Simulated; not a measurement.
**Ag: a relaxation**

Aim: a sound relaxation of Ag. The structure is shown as the input types it.

Program: an electronic-structure code. Level of theory: DFT, PBEsol, PAW with the program's default frozen-core files, scalar-relativistic; relaxation of cell and atoms. These are calculated values, not measurements.

### Step 1. The starting structure

The structure is hexagonal, space group P6_3/mmc (No. 194). The conventional cell has a = 2.930 Å, b = 2.930 Å, c = 4.790 Å, α = 90.00°, β = 90.00°, γ = 120.00°. Ag (site symmetry -6m2) is surrounded by 12 Ag at 2.93 Å.

Coordinates:

```
CELL_PARAMETERS angstrom
2.93000 0.00000 0.00000
-1.46500 2.53745 0.00000
0.00000 0.00000 4.79000
ATOMIC_POSITIONS crystal
Ag 0.33333 0.66667 0.25000
Ag 0.66667 0.33333 0.75000
```

### Step 2. Running it

input.yaml

```yaml
crystal:
  lattice:
    - [2.93000000001, 0.0, 0.0]
    - [-1.465, 2.53745443309, 0.0]
    - [0.0, 0.0, 4.79]
  atoms:
    - { symbol: Ag, position: [0.333333333333, 0.666666666667, 0.25] }
    - { symbol: Ag, position: [0.666666666667, 0.333333333333, 0.75] }
kpoints:
  mp_grid: { grid: [16, 16, 8] }
scf:
  occupations: { method: fermi_dirac, width: 0.08 }
  convergence: { dr2_threshold: 1.0e-16 }
  max_iter: 75
hamiltonian:
  xc: pbesol
  pseudopotentials: { kind: paw }
relax:
  f_tol: 0.002
  max_steps: 80
  cell: {}
output:
  forces: true
  stress: true
```

Run with:

```sh
$ dft run input.yaml --threads 1 --pin off --max-ram 3072MiB --backend cpu --events-out ev --progress --plain --runs-dir out
```

Standard output:

```text
Engine: dft
Pseudopotentials: kind: paw
Pseudopotential: Ag, paw, valence charge 19, recommended cutoff 420 eV (normal), Ag.paw
Functional definition: PBEsol
  exchange = pbesol_x
  correlation = pbesol_c
Crystal: 2 atoms, lattice volume = 35.612 Å³
Basis set: ecut = 420 eV, 701 PW (Γ), exchange–correlation on 40×40×72 points (8 copies of the dense FFT grid, shifted against one another)
Bands: 23, of which v1, the nominal top of the filled ones, is band 19 counted from 1 (18 counted from 0)
Symmetry: 24 space group operations
Space group: P63/mmc (ITA 194), of the structure as read, at distance tolerance 3.3e-5 Å
k-points: 150 of 2048
Non-local potential: Ag, projectors of the file, l = 0: 3, l = 1: 2, l = 2: 2, l = 3: 1
PAW form: soft (Blöchl's): semilocal exchange-correlation on the pseudo side does not see the compensation charge
PAW frozen core: Ag, regenerated for the run's functional, and the local potential with it (the file was generated under x = pbe(κ = 0.804, μ = 0.2195149727645171), c = pbe(β = 0.06672455060314922))
PAW one-centre angular grid: Ag, 590 points (default); XC on 64 Gauss nodes
Initial density: superposition of atomic densities (neutral atoms: chi_scale 0, normalization atom), corrected by the library's trained network
Initial wavefunctions: pseudopotential atomic-orbital guess
Functional: x = pbesol(κ = 0.804, μ = 0.12345679012345678), c = pbesol(β = 0.046)
SCF iter   1: F=—  HF=-15044.448367 eV  |F-HF|=—  |Δ(HF+E_count)|=         —  Δρ=9.60e-3  dr2=3.07e-2  ethr=1.77e-3  ⟨swp⟩=4.6  Hψ=12740  notcnv=0
preconditioner: auto → Kerker (q_TF=auto, 2.758 Å⁻¹)  [metal: Δε(μ)=0.043 eV  Ē_g=10.894 eV  σ=0.080 eV  W_gap=0.13  n_scr=10 (ndim 8)  ℏωp=29.2 eV  f_vac=0.000  D(μ)=0.66/eV (n_scr^D=2)]
SCF iter   2: F=—  HF=-15044.440511 eV  |F-HF|=—  |Δ(HF+E_count)|=   7.86e-3  Δρ=2.51e-3  dr2=2.03e-3  ethr=8.08e-5  ⟨swp⟩=2.4  Hψ=6447  notcnv=0
SCF iter   3: F=—  HF=-15044.439972 eV  |F-HF|=—  |Δ(HF+E_count)|=   5.38e-4  Δρ=1.04e-3  dr2=2.12e-4  ethr=5.35e-6  ⟨swp⟩=2.3  Hψ=4601  notcnv=0
SCF iter   4: F=—  HF=-15044.439951 eV  |F-HF|=—  |Δ(HF+E_count)|=   2.15e-5  Δρ=1.67e-4  dr2=5.27e-6  ethr=5.57e-7  ⟨swp⟩=2.9  Hψ=6783  notcnv=0
SCF iter   5: F=—  HF=-15044.439956 eV  |F-HF|=—  |Δ(HF+E_count)|=   5.59e-6  Δρ=4.06e-5  dr2=6.03e-7  ethr=1.39e-8  ⟨swp⟩=2.6  Hψ=6606  notcnv=0
SCF iter   6: F=—  HF=-15044.439951 eV  |F-HF|=—  |Δ(HF+E_count)|=   5.84e-6  Δρ=6.70e-6  dr2=1.66e-8  ethr=1.59e-9  ⟨swp⟩=2.0  Hψ=4984  notcnv=0
SCF iter   7: F=—  HF=-15044.439951 eV  |F-HF|=—  |Δ(HF+E_count)|=   1.58e-9  Δρ=1.10e-6  dr2=4.72e-10  ethr=4.36e-11  ⟨swp⟩=2.5  Hψ=5325  notcnv=0
SCF iter   8: F=—  HF=-15044.439951 eV  |F-HF|=—  |Δ(HF+E_count)|=  6.00e-11  Δρ=1.62e-7  dr2=7.71e-12  ethr=1.24e-12  ⟨swp⟩=1.5  Hψ=3798  notcnv=0
SCF iter   9: F=—  HF=-15044.439951 eV  |F-HF|=—  |Δ(HF+E_count)|=  3.64e-12  Δρ=2.76e-8  dr2=1.77e-13  ethr=2.03e-14 (applied; sched 1.00e-12)  ⟨swp⟩=2.3  Hψ=4994  notcnv=0  defer=6
SCF iter  10: F=—  HF=-15044.439951 eV  |F-HF|=—  |Δ(HF+E_count)|=  3.64e-12  Δρ=4.56e-9  dr2=4.71e-15  ethr=4.65e-16 (applied; sched 1.00e-12)  ⟨swp⟩=2.0  Hψ=5089  notcnv=0  defer=6
SCF iter  11: F=—  HF=-15044.439951 eV  |F-HF|=—  |Δ(HF+E_count)|=  1.82e-12  Δρ=7.37e-10  dr2=1.55e-16  ethr=1.24e-17 (applied; sched 1.00e-12)  ⟨swp⟩=2.6  Hψ=5175  notcnv=0  defer=6
SCF iter  12: F=-15044.439951 eV  HF=-15044.439951 eV  |F-HF|=1.82e-12  |Δ(HF+E_count)|=    0.00e0  Δρ=1.73e-10  dr2=1.04e-17  ethr=1.00e-12  ⟨swp⟩=2.0  Hψ=6559  notcnv=0
SCF 1 converged in 12 iterations: F = -15044.439951 eV  dr2 = 1.04e-17
relax step   1: F+E_penalty+E_count = -15044.43995053 eV  Δ(F+E_penalty+E_count) = +0.000e0 eV  max|allowed force component| = 8.095e-18 eV/Å  Δτ_max = 0.0000 Å  P = -6.267 GPa  Ω = 35.612 Å³  (12 SCF iters, accepted)
Crystal: 2 atoms, lattice volume = 31.179 Å³
Basis set: ecut = 420 eV, 603 PW (Γ), exchange–correlation on 40×40×72 points (8 copies of the dense FFT grid, shifted against one another)
Initial density: handed on by an earlier stage of this run
Initial wavefunctions: those handed on with the density
iter 1 solved again at ethr=1.70e-4 eV; its pass at ethr=3.10e-3 eV (dr2=6.47e-2 eV) is discarded
SCF iter   1: F=—  HF=-15044.443509 eV  |F-HF|=—  |Δ(HF+E_count)|=         —  Δρ=1.40e-2  dr2=6.51e-2  ethr=1.70e-4  ⟨swp⟩=1.0  Hψ=17151  notcnv=0
preconditioner: auto → Kerker (q_TF=auto, 2.820 Å⁻¹)  [metal: Δε(μ)=0.074 eV  Ē_g=12.009 eV  σ=0.080 eV  W_gap=0.22  n_scr=10 (ndim 8)  ℏωp=31.2 eV  f_vac=0.000  D(μ)=0.77/eV (n_scr^D=2)]
SCF iter   2: F=—  HF=-15044.426635 eV  |F-HF|=—  |Δ(HF+E_count)|=   1.69e-2  Δρ=5.69e-3  dr2=9.22e-3  ethr=1.70e-4  ⟨swp⟩=2.1  Hψ=5288  notcnv=0
SCF iter   3: F=—  HF=-15044.424311 eV  |F-HF|=—  |Δ(HF+E_count)|=   2.32e-3  Δρ=2.26e-3  dr2=9.68e-4  ethr=2.43e-5  ⟨swp⟩=2.3  Hψ=4634  notcnv=0
SCF iter   4: F=—  HF=-15044.424255 eV  |F-HF|=—  |Δ(HF+E_count)|=   5.60e-5  Δρ=3.35e-4  dr2=1.84e-5  ethr=2.55e-6  ⟨swp⟩=2.4  Hψ=6363  notcnv=0
SCF iter   5: F=—  HF=-15044.424250 eV  |F-HF|=—  |Δ(HF+E_count)|=   5.26e-6  Δρ=7.27e-5  dr2=1.50e-6  ethr=4.84e-8  ⟨swp⟩=2.6  Hψ=6413  notcnv=0
SCF iter   6: F=—  HF=-15044.424243 eV  |F-HF|=—  |Δ(HF+E_count)|=   7.22e-6  Δρ=1.38e-5  dr2=5.51e-8  ethr=3.95e-9  ⟨swp⟩=2.2  Hψ=5087  notcnv=0
SCF iter   7: F=—  HF=-15044.424243 eV  |F-HF|=—  |Δ(HF+E_count)|=   3.98e-9  Δρ=2.15e-6  dr2=1.15e-9  ethr=1.45e-10  ⟨swp⟩=2.4  Hψ=5170  notcnv=0
SCF iter   8: F=—  HF=-15044.424243 eV  |F-HF|=—  |Δ(HF+E_count)|=  1.16e-10  Δρ=4.86e-7  dr2=6.03e-11  ethr=3.02e-12  ⟨swp⟩=2.3  Hψ=4953  notcnv=0
SCF iter   9: F=—  HF=-15044.424243 eV  |F-HF|=—  |Δ(HF+E_count)|=  7.28e-12  Δρ=6.13e-8  dr2=8.45e-13  ethr=1.59e-13 (applied; sched 1.00e-12)  ⟨swp⟩=2.0  Hψ=5056  notcnv=0
SCF iter  10: F=—  HF=-15044.424243 eV  |F-HF|=—  |Δ(HF+E_count)|=    0.00e0  Δρ=1.38e-8  dr2=4.52e-14  ethr=2.22e-15 (applied; sched 1.00e-12)  ⟨swp⟩=2.3  Hψ=5135  notcnv=0
SCF iter  11: F=—  HF=-15044.424243 eV  |F-HF|=—  |Δ(HF+E_count)|=  3.64e-12  Δρ=2.02e-9  dr2=9.78e-16  ethr=1.19e-16 (applied; sched 1.00e-12)  ⟨swp⟩=2.0  Hψ=5018  notcnv=0
SCF iter  12: F=-15044.424243 eV  HF=-15044.424243 eV  |F-HF|=0.00e0  |Δ(HF+E_count)|=  3.64e-12  Δρ=3.10e-10  dr2=2.80e-17  ethr=1.00e-12  ⟨swp⟩=2.0  Hψ=6920  notcnv=0
SCF 2 converged in 12 iterations: F = -15044.424243 eV  dr2 = 2.80e-17
relax step   2: F+E_penalty+E_count = -15044.42424279 eV  Δ(F+E_penalty+E_count) = +1.571e-2 eV  max|allowed force component| = 2.776e-17 eV/Å  Δτ_max = 0.0000 Å  P = +9.856 GPa  Ω = 31.179 Å³  energy of the carried Pulay correction = +1.193e-3 eV  (12 SCF iters, rejected (line search))
Crystal: 2 atoms, lattice volume = 33.747 Å³
Basis set: ecut = 420 eV, 663 PW (Γ), exchange–correlation on 40×40×72 points (8 copies of the dense FFT grid, shifted against one another)
iter 1 solved again at ethr=6.75e-5 eV; its pass at ethr=3.10e-3 eV (dr2=2.57e-2 eV) is discarded
SCF iter   1: F=—  HF=-15044.493338 eV  |F-HF|=—  |Δ(HF+E_count)|=         —  Δρ=8.31e-3  dr2=2.62e-2  ethr=6.75e-5  ⟨swp⟩=1.0  Hψ=17179  notcnv=0
preconditioner: auto → Kerker (q_TF=auto, 2.783 Å⁻¹)  [metal: Δε(μ)=0.071 eV  Ē_g=11.468 eV  σ=0.080 eV  W_gap=0.22  n_scr=10 (ndim 8)  ℏωp=30.0 eV  f_vac=0.000  D(μ)=0.65/eV (n_scr^D=2)]
SCF iter   2: F=—  HF=-15044.486663 eV  |F-HF|=—  |Δ(HF+E_count)|=   6.68e-3  Δρ=3.50e-3  dr2=3.90e-3  ethr=6.75e-5  ⟨swp⟩=2.6  Hψ=4948  notcnv=0
SCF iter   3: F=—  HF=-15044.485709 eV  |F-HF|=—  |Δ(HF+E_count)|=   9.54e-4  Δρ=1.43e-3  dr2=4.62e-4  ethr=1.03e-5  ⟨swp⟩=2.0  Hψ=4579  notcnv=0
SCF iter   4: F=—  HF=-15044.485683 eV  |F-HF|=—  |Δ(HF+E_count)|=   2.67e-5  Δρ=2.33e-4  dr2=1.01e-5  ethr=1.22e-6  ⟨swp⟩=2.4  Hψ=6242  notcnv=0
SCF iter   5: F=—  HF=-15044.485667 eV  |F-HF|=—  |Δ(HF+E_count)|=   1.59e-5  Δρ=5.66e-5  dr2=9.82e-7  ethr=2.66e-8  ⟨swp⟩=2.8  Hψ=6762  notcnv=0
SCF iter   6: F=—  HF=-15044.485661 eV  |F-HF|=—  |Δ(HF+E_count)|=   6.13e-6  Δρ=1.17e-5  dr2=4.43e-8  ethr=2.58e-9  ⟨swp⟩=2.1  Hψ=4988  notcnv=0
SCF iter   7: F=—  HF=-15044.485661 eV  |F-HF|=—  |Δ(HF+E_count)|=   4.84e-9  Δρ=1.74e-6  dr2=1.04e-9  ethr=1.17e-10  ⟨swp⟩=2.6  Hψ=5998  notcnv=0
SCF iter   8: F=—  HF=-15044.485661 eV  |F-HF|=—  |Δ(HF+E_count)|=  1.78e-10  Δρ=2.57e-7  dr2=2.10e-11  ethr=2.74e-12  ⟨swp⟩=2.2  Hψ=4770  notcnv=0
SCF iter   9: F=—  HF=-15044.485661 eV  |F-HF|=—  |Δ(HF+E_count)|=    0.00e0  Δρ=3.38e-8  dr2=2.52e-13  ethr=5.51e-14 (applied; sched 1.00e-12)  ⟨swp⟩=2.5  Hψ=5093  notcnv=0
SCF iter  10: F=—  HF=-15044.485661 eV  |F-HF|=—  |Δ(HF+E_count)|=    0.00e0  Δρ=6.76e-9  dr2=9.25e-15  ethr=6.64e-16 (applied; sched 1.00e-12)  ⟨swp⟩=2.5  Hψ=5840  notcnv=0
SCF iter  11: F=—  HF=-15044.485661 eV  |F-HF|=—  |Δ(HF+E_count)|=  3.64e-12  Δρ=1.38e-9  dr2=5.17e-16  ethr=2.43e-17 (applied; sched 1.00e-12)  ⟨swp⟩=2.5  Hψ=5616  notcnv=0
SCF iter  12: F=-15044.485661 eV  HF=-15044.485661 eV  |F-HF|=0.00e0  |Δ(HF+E_count)|=    0.00e0  Δρ=2.16e-10  dr2=1.59e-17  ethr=1.00e-12  ⟨swp⟩=2.0  Hψ=6909  notcnv=0
SCF 3 converged in 12 iterations: F = -15044.485661 eV  dr2 = 1.59e-17
relax step   3: F+E_penalty+E_count = -15044.48566051 eV  Δ(F+E_penalty+E_count) = -4.571e-2 eV  max|allowed force component| = 1.908e-17 eV/Å  Δτ_max = 0.0000 Å  P = -1.170 GPa  Ω = 33.747 Å³  energy of the carried Pulay correction = +4.835e-4 eV  (12 SCF iters, accepted)
[... 15 lines left out ...]
relax step   4: F+E_penalty+E_count = -15044.48702894 eV  Δ(F+E_penalty+E_count) = -1.368e-3 eV  max|allowed force component| = 8.095e-18 eV/Å  Δτ_max = 0.0000 Å  P = -0.032 GPa  Ω = 33.412 Å³  energy of the carried Pulay correction = +5.729e-4 eV  (11 SCF iters, accepted)
[... 13 lines left out ...]
relax step   5: F+E_penalty+E_count = -15044.48703401 eV  Δ(F+E_penalty+E_count) = -5.075e-6 eV  max|allowed force component| = 2.020e-17 eV/Å  Δτ_max = 0.0000 Å  P = +0.002 GPa  Ω = 33.403 Å³  energy of the carried Pulay correction = +5.755e-4 eV  (9 SCF iters, accepted)
Basis set: ecut = 420 eV, 663 PW (Γ), exchange–correlation on 40×40×64 points (8 copies of the dense FFT grid, shifted against one another)
Initial wavefunctions: pseudopotential atomic-orbital guess (no wavefunctions were taken with the density)
iter 1 solved again at ethr=4.31e-9 eV; its pass at ethr=3.10e-3 eV (dr2=1.64e-6 eV) is discarded
SCF iter   1: F=—  HF=-15044.486355 eV  |F-HF|=—  |Δ(HF+E_count)|=         —  Δρ=1.56e-4  dr2=1.39e-6  ethr=4.31e-9  ⟨swp⟩=3.2  Hψ=22226  notcnv=0
preconditioner: auto → Kerker (q_TF=auto, 2.788 Å⁻¹)  [metal: Δε(μ)=0.088 eV  Ē_g=11.504 eV  σ=0.080 eV  W_gap=0.26  n_scr=10 (ndim 8)  ℏωp=30.1 eV  f_vac=0.000  D(μ)=0.67/eV (n_scr^D=2)]
SCF iter   2: F=—  HF=-15044.486350 eV  |F-HF|=—  |Δ(HF+E_count)|=   4.36e-6  Δρ=7.72e-5  dr2=3.46e-7  ethr=3.66e-9  ⟨swp⟩=2.9  Hψ=6600  notcnv=0
SCF iter   3: F=—  HF=-15044.486351 eV  |F-HF|=—  |Δ(HF+E_count)|=   1.89e-7  Δρ=2.14e-5  dr2=3.10e-8  ethr=9.10e-10  ⟨swp⟩=2.0  Hψ=6244  notcnv=0
SCF iter   4: F=—  HF=-15044.486351 eV  |F-HF|=—  |Δ(HF+E_count)|=   1.22e-8  Δρ=1.41e-6  dr2=3.13e-10  ethr=8.17e-11  ⟨swp⟩=2.4  Hψ=5559  notcnv=0
SCF iter   5: F=—  HF=-15044.486351 eV  |F-HF|=—  |Δ(HF+E_count)|=  3.29e-10  Δρ=1.36e-7  dr2=3.70e-12  ethr=8.24e-13 (applied; sched 1.00e-12)  ⟨swp⟩=2.0  Hψ=6236  notcnv=0
SCF iter   6: F=—  HF=-15044.486351 eV  |F-HF|=—  |Δ(HF+E_count)|=  3.64e-12  Δρ=3.98e-8  dr2=6.11e-13  ethr=9.74e-15 (applied; sched 1.00e-12)  ⟨swp⟩=2.7  Hψ=6163  notcnv=0
SCF iter   7: F=—  HF=-15044.486351 eV  |F-HF|=—  |Δ(HF+E_count)|=    0.00e0  Δρ=7.01e-9  dr2=1.67e-14  ethr=1.61e-15 (applied; sched 1.00e-12)  ⟨swp⟩=1.7  Hψ=4453  notcnv=0
SCF iter   8: F=—  HF=-15044.486351 eV  |F-HF|=—  |Δ(HF+E_count)|=    0.00e0  Δρ=8.25e-10  dr2=1.32e-16  ethr=4.40e-17 (applied; sched 1.00e-12)  ⟨swp⟩=2.2  Hψ=4885  notcnv=0
SCF iter   9: F=-15044.486351 eV  HF=-15044.486351 eV  |F-HF|=1.82e-12  |Δ(HF+E_count)|=    0.00e0  Δρ=1.57e-10  dr2=6.28e-18  ethr=1.00e-12  ⟨swp⟩=2.0  Hψ=6908  notcnv=0
SCF 6 converged in 9 iterations: F = -15044.486351 eV  dr2 = 6.28e-18
relax step   6: F+E_penalty+E_count = -15044.48635055 eV  Δ(F+E_penalty+E_count) = +6.835e-4 eV  max|allowed force component| = 2.078e-17 eV/Å  Δτ_max = 0.0000 Å  P = +0.015 GPa  Ω = 33.403 Å³  stress off target by 2.97e-2 GPa  SCF on the basis re-selected at this cell (its energy is not comparable with the rows above)  (9 SCF iters)
basis re-selected at this cell: Δ(F+E_penalty+E_count) = +6.835e-4 eV, ΔP = +0.012 GPa vs the last step (what re-selecting the basis moved, of the pressure what is left beyond the Pulay correction that the steps carried, after the strain that the cell walked since its last selection, with what the two solves' SCF thresholds leave and, on support functions, any second-order correction that the steps lacked; it is no measure of the basis error at this ecutwfc). The dense FFT grid was sized anew with the basis: this SCF ran on 20×20×32 points, the steps before it on 20×20×36, so part of this shift can come from that change (see relax.cell in the input reference). This SCF's stress stands 2.97e-2 GPa from its target on what of the cell is left free (relax.cell.stress_tol is 5.00e-2 GPa) and its largest allowed force component is 2.08e-17 eV/Å (relax.f_tol is 2.00e-3 eV/Å): within both
SCF converged after 9 iterations
Free energy (F): -15044.486351 eV
Harris-Foulkes:  -15044.486351 eV  (|F-HF|=1.82e-12)
Internal energy: -15044.472206 eV  (E = F + TS)
E sigma→0 (E₀):  -15044.479278 eV
Entropy (-TS):   -0.014144 eV (-7.072 meV/atom)
Fermi energy:    17.590557 eV
--- Per-component energies (eV) ---
  E_band       = -457.272349
  E_kinetic    = 1054.985010
  E_local      = -4323.896838  (includes V_loc(G=0)·N_el)
  E_nonlocal   = 164.912827
  E_hartree    = 1968.983002
  E_xc         = -367.664470
  E_vxc        = -469.138979  (∫ρ·V_xc dr)
  E_paw        = -7668.926918  (= ΣΔE_a)
  E_vpaw       = -822.100974  (= ΣTr[D̂ρ^β])
  E_aug_tail   = 0.000601  (compensation charges beyond the density's cutoff)
  E_ewald      = -5873.510899
  E_core_change = 0.645478  (= ΣΔE_core)
  E_smearing   = -0.014144  (= −TS)
  E_closure    = -0.000000  (closes the sum)
  Σ components = -15044.486351   (vs F -15044.486351, Δ=0.00e0)
--- Forces (eV/Å), atoms counted from 1 ---
  atom   1  Ag     0.00000000    -0.00000000     0.00000000
  atom   2  Ag    -0.00000000     0.00000000    -0.00000000
  max |Σ_I F_I| component: 2.31e-18 eV/Å
--- Stress (GPa, compression-positive) ---
        0.006995       0.000000      -0.000000
        0.000000       0.006995      -0.000000
       -0.000000      -0.000000       0.029718
  P = ⅓ Tr σ = 0.0146 GPa (0.146 kbar)
--- Relaxed structure (5 steps of the walk, 4 accepted, 1 SCFs on fresh bases) ---
  F+E_penalty+E_count = -15044.48635055 eV   max|allowed force component| = 2.078e-17 eV/Å   (the final SCF, on the basis selected at the relaxed cell)
  cell:  # Å, volume = 33.4026 Å³
    - [2.8657126242741535, -2.823499459565415e-12, 2.2136869804490952e-30]
    - [-1.4328563121346318, 2.481779932568599, -1.945585019034437e-18]
    - [3.2713147115869125e-34, -3.672717081980457e-18, 4.696612424342966]
  atoms:
    - { symbol: Ag, position: [0.33333333333333326, 0.6666666666666665, 0.24999999999999997] }
    - { symbol: Ag, position: [0.6666666666666666, 0.3333333333333332, 0.75] }
```

It took 50 s on 1 thread of Arm Neoverse V1, shared host; peak memory 0.37 GiB.

### Step 3. A second look at the input

The program finished normally. That alone doesn't make the input a sound one.

In the input, scf.convergence.dr2_threshold is 1.0e-16. What could go wrong: threshold needlessly tight. Once met, so tight a threshold does no harm; it costs cycles.

Run again and compare: delete scf.convergence.dr2_threshold (the default then holds).

### Step 4. A check with that setting changed

Other changes include scf.max_iter.

Edit input.yaml of step 2 so:

```diff
@@ -12,4 +12,2 @@
   occupations: { method: fermi_dirac, width: 0.08 }
-  convergence: { dr2_threshold: 1.0e-16 }
-  max_iter: 75
 hamiltonian:
```

Run with:

```sh
$ dft run input.yaml --threads 1 --pin off --max-ram 3072MiB --backend cpu --events-out ev --progress --plain --runs-dir out
```

Excerpt of the output:

```text
[...]
Basis set: ecut = 420 eV, 701 PW (Γ), exchange–correlation on 40×40×72 points (8 copies of the dense FFT grid, shifted against one another)
[...]
k-points: 150 of 2048
[...]
SCF iter   1: F=—  HF=-15044.448367 eV  |F-HF|=—  |Δ(HF+E_count)|=         —  Δρ=9.60e-3  dr2=3.07e-2  ethr=1.77e-3  ⟨swp⟩=4.6  Hψ=12740  notcnv=0
preconditioner: auto → Kerker (q_TF=auto, 2.758 Å⁻¹)  [metal: Δε(μ)=0.043 eV  Ē_g=10.894 eV  σ=0.080 eV  W_gap=0.13  n_scr=10 (ndim 8)  ℏωp=29.2 eV  f_vac=0.000  D(μ)=0.66/eV (n_scr^D=2)]
SCF iter   2: F=—  HF=-15044.440511 eV  |F-HF|=—  |Δ(HF+E_count)|=   7.86e-3  Δρ=2.51e-3  dr2=2.03e-3  ethr=8.08e-5  ⟨swp⟩=2.4  Hψ=6447  notcnv=0
[...]
relax step   1: F+E_penalty+E_count = -15044.43995053 eV  Δ(F+E_penalty+E_count) = +0.000e0 eV  max|allowed force component| = 4.626e-18 eV/Å  Δτ_max = 0.0000 Å  P = -6.267 GPa  Ω = 35.612 Å³  (6 SCF iters, dr2 threshold 1.00e-7 eV, accepted)
[...]
Basis set: ecut = 420 eV, 603 PW (Γ), exchange–correlation on 40×40×72 points (8 copies of the dense FFT grid, shifted against one another)
[...]
relax step   2: F+E_penalty+E_count = -15044.42424359 eV  Δ(F+E_penalty+E_count) = +1.571e-2 eV  max|allowed force component| = 2.313e-18 eV/Å  Δτ_max = 0.0000 Å  P = +9.856 GPa  Ω = 31.179 Å³  energy of the carried Pulay correction = +1.193e-3 eV  (6 SCF iter
[...]
Basis set: ecut = 420 eV, 663 PW (Γ), exchange–correlation on 40×40×72 points (8 copies of the dense FFT grid, shifted against one another)
[...]
relax step   3: F+E_penalty+E_count = -15044.48566056 eV  Δ(F+E_penalty+E_count) = -4.571e-2 eV  max|allowed force component| = 1.966e-17 eV/Å  Δτ_max = 0.0000 Å  P = -1.170 GPa  Ω = 33.747 Å³  energy of the carried Pulay correction = +4.835e-4 eV  (9 SCF iter
[...]
relax step   4: F+E_penalty+E_count = -15044.48702890 eV  Δ(F+E_penalty+E_count) = -1.368e-3 eV  max|allowed force component| = 1.099e-17 eV/Å  Δτ_max = 0.0000 Å  P = -0.032 GPa  Ω = 33.412 Å³  energy of the carried Pulay correction = +5.729e-4 eV  (4 SCF iter
[...]
relax step   5: F+E_penalty+E_count = -15044.48703400 eV  Δ(F+E_penalty+E_count) = -5.102e-6 eV  max|allowed force component| = 1.446e-17 eV/Å  Δτ_max = 0.0000 Å  P = +0.002 GPa  Ω = 33.403 Å³  energy of the carried Pulay correction = +5.755e-4 eV  (4 SCF iter
Basis set: ecut = 420 eV, 663 PW (Γ), exchange–correlation on 40×40×64 points (8 copies of the dense FFT grid, shifted against one another)
[...]
SCF iter   4: F=—  HF=-15044.486351 eV  |F-HF|=—  |Δ(HF+E_count)|=   1.28e-8  Δρ=1.45e-6  dr2=3.67e-10  ethr=8.25e-11  ⟨swp⟩=2.4  Hψ=5487  notcnv=0
SCF iter   5: F=-15044.486351 eV  HF=-15044.486351 eV  |F-HF|=3.64e-12  |Δ(HF+E_count)|=  3.24e-10  Δρ=1.94e-7  dr2=1.19e-11  ethr=1.00e-12  ⟨swp⟩=3.6  Hψ=16165  notcnv=0
[...]
relax step   6: F+E_penalty+E_count = -15044.48635054 eV  Δ(F+E_penalty+E_count) = +6.835e-4 eV  max|allowed force component| = 1.272e-17 eV/Å  Δτ_max = 0.0000 Å  P = +0.014 GPa  Ω = 33.403 Å³  stress off target by 2.95e-2 GPa  SCF on the basis re-selected at 
[...]
SCF converged after 5 iterations
Free energy (F): -15044.486351 eV
[...]
E sigma→0 (E₀):  -15044.479278 eV
[...]
Fermi energy:    17.590520 eV
[...]
  P = ⅓ Tr σ = 0.0144 GPa (0.144 kbar)
--- Relaxed structure (5 steps of the walk, 4 accepted, 1 SCFs on fresh bases) ---
[...]
```

Run time: 32 s. Hardware: 1 thread of Arm Neoverse V1, shared host; peak memory 0.37 GiB.

| run | ending | energy change | pressure (GPa) | gap (eV) | force (eV/Å) | cycles | time |
| --- | --- | --- | --- | --- | --- | --- | --- |
| first try | converged | 0.0 meV/atom | 0.0 | 0.00 | 0.00 | 65 | 50 s |
| second try | converged | 0 | 0.0 | 0.00 | 0.00 | 34 | 32 s |

### Step 5. Results

| quantity | value |
| --- | --- |
| first try | converged |
| setting under test | dr2_threshold 1.0e-16 |
| second try | converged |
| energy (zero set by the potentials) | -15044.4864 eV |
| pressure | 0.01 GPa |
| gap on the mesh | none (metal on this mesh) |
| largest force | 0.000 eV/Å |

In words: Both runs end at the same energy: the doubtful setting did not spoil the result here, but it cost 65 cycles against 34.
